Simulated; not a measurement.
# Ionisation of La: one atom, several choices of exchange strength α

How much does the choice of exchange strength α matter for taking an electron from La? Both La ([Xe] 5d1 6s2) and La⁺ ([Xe] 5d2) are run for each choice.

Method: scalar-relativistic Kohn-Sham, spin-polarised, spherical densities, finite nucleus; open shells are filled with parallel spins first. Code: a radial shooting solver on a logarithmic mesh, Libxc functionals.

### Step 1. Starting point

* element: lanthanum (Z = 57)
* charge: 0
* electrons: 57
* configuration: [Xe] 5d1 6s2
* ion: La⁺, [Xe] 5d2
* choices: α = 0.572; α = 0.667; α = 0.716; α = 0.736; α = 0.762; α = 0.855; α = 0.932; α = 0.992

Outer shells as boxes (Hund's rule):

La
```
[Xe] core
5d [↑ ][  ][  ][  ][  ]
6s [↑↓]
```

La⁺
```
[Xe] core
5d [↑ ][↑ ][  ][  ][  ]
```

### Step 2. α = 0.572: La

The run's settings:

```text
Z 57
configuration [Xe] 5d1 6s2
relativity scalar-relativistic
functional xalpha 0.572
spin polarised
nucleus finite rms 4.855 fm
c 137.035999084
```

### Step 3. α = 0.572: La⁺

Input: that of step 2 with these lines changed.

```diff
@@ -1,3 +1,3 @@
 Z 57
-configuration [Xe] 5d1 6s2
+configuration [Xe] 5d2
 relativity scalar-relativistic
```

### Step 4. α = 0.667: La

The run's settings:

```text
Z 57
configuration [Xe] 5d1 6s2
relativity scalar-relativistic
functional xalpha 0.667
spin polarised
nucleus finite rms 4.855 fm
c 137.035999084
```

### Step 5. α = 0.667: La⁺

Input: that of step 4 with these lines changed.

```diff
@@ -1,3 +1,3 @@
 Z 57
-configuration [Xe] 5d1 6s2
+configuration [Xe] 5d2
 relativity scalar-relativistic
```

### Step 6. α = 0.716: La

The run's settings:

```text
Z 57
configuration [Xe] 5d1 6s2
relativity scalar-relativistic
functional xalpha 0.716
spin polarised
nucleus finite rms 4.855 fm
c 137.035999084
```

### Step 7. α = 0.716: La⁺

Input: that of step 6 with these lines changed.

```diff
@@ -1,3 +1,3 @@
 Z 57
-configuration [Xe] 5d1 6s2
+configuration [Xe] 5d2
 relativity scalar-relativistic
```

### Step 8. α = 0.736: La

The run's settings:

```text
Z 57
configuration [Xe] 5d1 6s2
relativity scalar-relativistic
functional xalpha 0.736
spin polarised
nucleus finite rms 4.855 fm
c 137.035999084
```

### Step 9. α = 0.736: La⁺

Input: that of step 8 with these lines changed.

```diff
@@ -1,3 +1,3 @@
 Z 57
-configuration [Xe] 5d1 6s2
+configuration [Xe] 5d2
 relativity scalar-relativistic
```

### Step 10. α = 0.762: La

The run's settings:

```text
Z 57
configuration [Xe] 5d1 6s2
relativity scalar-relativistic
functional xalpha 0.762
spin polarised
nucleus finite rms 4.855 fm
c 137.035999084
```

### Step 11. α = 0.762: La⁺

Input: that of step 10 with these lines changed.

```diff
@@ -1,3 +1,3 @@
 Z 57
-configuration [Xe] 5d1 6s2
+configuration [Xe] 5d2
 relativity scalar-relativistic
```

### Step 12. α = 0.855: La

The run's settings:

```text
Z 57
configuration [Xe] 5d1 6s2
relativity scalar-relativistic
functional xalpha 0.855
spin polarised
nucleus finite rms 4.855 fm
c 137.035999084
```

### Step 13. α = 0.855: La⁺

Input: that of step 12 with these lines changed.

```diff
@@ -1,3 +1,3 @@
 Z 57
-configuration [Xe] 5d1 6s2
+configuration [Xe] 5d2
 relativity scalar-relativistic
```

### Step 14. α = 0.932: La

The run's settings:

```text
Z 57
configuration [Xe] 5d1 6s2
relativity scalar-relativistic
functional xalpha 0.932
spin polarised
nucleus finite rms 4.855 fm
c 137.035999084
```

### Step 15. α = 0.932: La⁺

Input: that of step 14 with these lines changed.

```diff
@@ -1,3 +1,3 @@
 Z 57
-configuration [Xe] 5d1 6s2
+configuration [Xe] 5d2
 relativity scalar-relativistic
```

### Step 16. α = 0.992: La

The run's settings:

```text
Z 57
configuration [Xe] 5d1 6s2
relativity scalar-relativistic
functional xalpha 0.992
spin polarised
nucleus finite rms 4.855 fm
c 137.035999084
```

### Step 17. α = 0.992: La⁺

Input: that of step 16 with these lines changed.

```diff
@@ -1,3 +1,3 @@
 Z 57
-configuration [Xe] 5d1 6s2
+configuration [Xe] 5d2
 relativity scalar-relativistic
```

Q: Predict the outcome of this session. Wanted: for each run, exchange strength α; E(La); Δ-SCF; −ε(HOMO); <r> HOMO; error.

**Answer**, as computed:

```
exchange strength α  E(La) (hartree)  Δ-SCF (eV)  −ε(HOMO) (eV)  <r> HOMO (bohr)  error (eV)
          α = 0.572       -8453.8451       5.082          1.844            3.220       -0.49
          α = 0.667       -8481.1162       5.099          2.528            3.050       -0.48
          α = 0.716       -8495.2146       5.098          2.906            2.974       -0.48
          α = 0.736       -8500.9754       5.096          3.021            4.526       -0.48
          α = 0.762       -8508.4699       5.092          3.126            4.494       -0.49
          α = 0.855       -8535.3277       5.061          3.514            4.383       -0.52
          α = 0.932       -8557.6246       5.018          3.853            4.295       -0.56
          α = 0.992       -8575.0364       4.973          4.127            4.229       -0.60
```

In words: The NIST Atomic Spectra Database lists 5.577 eV (measured). The smallest miss is that of α = 0.667 (-0.48 eV), the largest that of α = 0.992 (-0.60 eV). The ionisation energies span 0.13 eV, the total energies of La 3298 eV: most of the change in the total cancels in the difference. α = 2/3 is LDA exchange; there is no correlation term. The central value is not crossed in this range. Open shells are spherical and high-spin; term and fine-structure splittings are not resolved. Spin-orbit splitting is averaged out at the scalar-relativistic level. The highest level changes shell from one choice to another, so −ε(HOMO) and Δ-SCF need not concern the same electron.

**Sources of the measured values.**

NIST Atomic Spectra Database reports: ionisation energy of La 5.5769 ± 0.0006 eV.

Run times: 16 timed runs behind this needed 0.25 to 0.29 s of wall time each (median 0.28 s), on one thread (processor not recorded).
